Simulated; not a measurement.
# MoH (doublet): correlated methods under varied settings

What do other methods and options give for MoH (doublet) at this geometry, and how long do they take?

Computed with an electronic-structure code, Gaussian basis. Level: the settings change from run to run.

17 further runs of the same task are left out: 5 for a known fault of the program, 6 that didn't finish, 6 set aside as unsound or not needed.

## Step 1: The system

The geometry is a PBE0/def2-TZVP stationary point (not a proven minimum). No spin-orbit coupling is included. Elements past krypton take def2 core potentials.

2 atoms, charge 0, spin multiplicity 2.

Atoms are counted from 1 here; the program's logs count them from 0.

Bond lengths: Mo1–H2 1.689 Å.

## Step 2: CASCI(3,3)/def2-SVP

File in.yaml:

```yaml
crystal:
  periodic: [false, false, false]
  atoms:
    - {symbol: Mo, position_ang: [0.000000, 0.000000, 0.000000]}
    - {symbol: H, position_ang: [0.000000, 0.000000, 1.688800]}
basis:
  gaussian: {orbitals: def2-SVP}
magnetization: {spin_polarized: false, initial_magnetization: 1}
correlation: {active_space: {window: {electrons: 3, orbitals: 3}, fixed_orbitals: true}}
```

Started as:

```sh
$ dft run in.yaml --threads 1 --pin off --events-out ev --progress --plain --max-ram 2393MiB
```

What it wrote (excerpt; [...] marks lines left out):

```text
Functional definition: HF
  name "HF"
  cite "Fock, Z. Phys. 61, 126 (1930) doi:10.1007/BF01340294"
  parent pbe
[...]
382 factors; integrals over basis functions are off by at most 8.9e-4 eV
[...]
mean field -1848.37490908 eV, -67.9265250353 hartree, gradient 1.7e-6 eV, S^2 0.750000; 35 other end points of the search recorded, 0 dependent functions left out
reference -1848.37490908 eV, -67.9265250353 hartree; 8, 7 occupied and 28, 29 virtual orbitals, 382 factors
state -1848.41144767 eV, -67.9278678037 hartree
Total energy: -1848.41144767 eV, -67.9278678037 hartree
```

Wall time 4.1 s (1 thread of Intel Xeon Platinum 8259CL at 2.50GHz, shared host).

From the report: 9 determinants; active occupations 1.99, 1.00, 0.01.

## Step 3: MP2 on UHF/def2-SVP

File in.yaml:

```yaml
crystal:
  periodic: [false, false, false]
  atoms:
    - {symbol: Mo, position_ang: [0.000000, 0.000000, 0.000000]}
    - {symbol: H, position_ang: [0.000000, 0.000000, 1.688800]}
basis:
  gaussian: {orbitals: def2-SVP}
magnetization: {spin_polarized: true, initial_magnetization: 1}
correlation: {method: mp2, electrons: outside_noble_gas}
```

The command is unchanged.

What it wrote (excerpt; [...] marks lines left out):

```text
Functional definition: HF
  name "HF"
  cite "Fock, Z. Phys. 61, 126 (1930) doi:10.1007/BF01340294"
  parent pbe
[...]
382 factors; integrals over basis functions are off by at most 8.9e-4 eV
[...]
mean field -1850.12850692 eV, -67.9909685673 hartree, gradient 1.6e-6 eV, S^2 2.760541; 24 other end points of the search recorded, 0 dependent functions left out
4 core orbitals not correlated: weight in the atoms' cores, before any rotation towards them, 0.999 or more for the frozen orbitals, at most 0.000 for the correlated occupied ones
reference -1850.12850692 eV, -67.9909685673 hartree; 4, 3 occupied and 28, 29 virtual orbitals, 382 factors
second order -2.44136199 eV of doubles, -0.00000000 eV of singles
Total energy: -1852.56986891 eV, -68.0806869655 hartree
```

Wall time 4 s (1 thread of Intel Xeon Platinum 8259CL at 2.50GHz, shared host).

From the report: ⟨S²⟩ of the determinant 2.761 (pure doublet: 0.75). The determinant is far from a pure spin state, so its energy mixes those of several spin states (harmless only where they are near-degenerate, as at dissociation).

## Step 4: HF/def2-TZVP

File in.yaml:

```yaml
crystal:
  periodic: [false, false, false]
  atoms:
    - {symbol: Mo, position_ang: [0.000000, 0.000000, 0.000000]}
    - {symbol: H, position_ang: [0.000000, 0.000000, 1.688800]}
basis:
  gaussian: {orbitals: def2-TZVP}
magnetization: {spin_polarized: false, initial_magnetization: 1}
hamiltonian: {xc: hf}
accuracy: high
output: {orbitals: {seedname: orbitals}}
```

Launched as before.

What it wrote (excerpt; [...] marks lines left out):

```text
Functional definition: HF
  name "HF"
  cite "Fock, Z. Phys. 61, 126 (1930) doi:10.1007/BF01340294"
  parent pbe
[...]
764 factors; integrals over basis functions are off by at most 3.4e-9 eV
[...]
mean field -1848.93352238 eV, -67.9470536952 hartree, gradient 2.3e-8 eV, S^2 0.750000; 12 other end points of the search recorded, 0 dependent functions left out
reference -1848.93352238 eV, -67.9470536952 hartree; 8, 7 occupied and 38, 39 virtual orbitals, 764 factors
Total energy: -1848.93352238 eV, -67.9470536952 hartree
```

Wall time 4.6 s (1 thread of Intel Xeon Platinum 8259CL at 2.50GHz, shared host).

## Step 5: The runs in one table

```tsv
level	correlated	functions	energy (eV)	time
CASCI(3,3)/def2-SVP		36	-1848.4114	4.1 s
MP2 on UHF/def2-SVP	outside noble gas	36	-1852.5699	4 s
HF/def2-TZVP		46	-1848.9335	4.6 s
```

## Step 6: Summary of results

```
quantity                     value
    runs                         3
quickest  MP2 on UHF/def2-SVP, 4 s
 slowest       HF/def2-TZVP, 4.6 s
```

What this shows: Total energies in different bases, with other cores or another treatment of relativity can't be set against each other. The times lie within a factor of two.
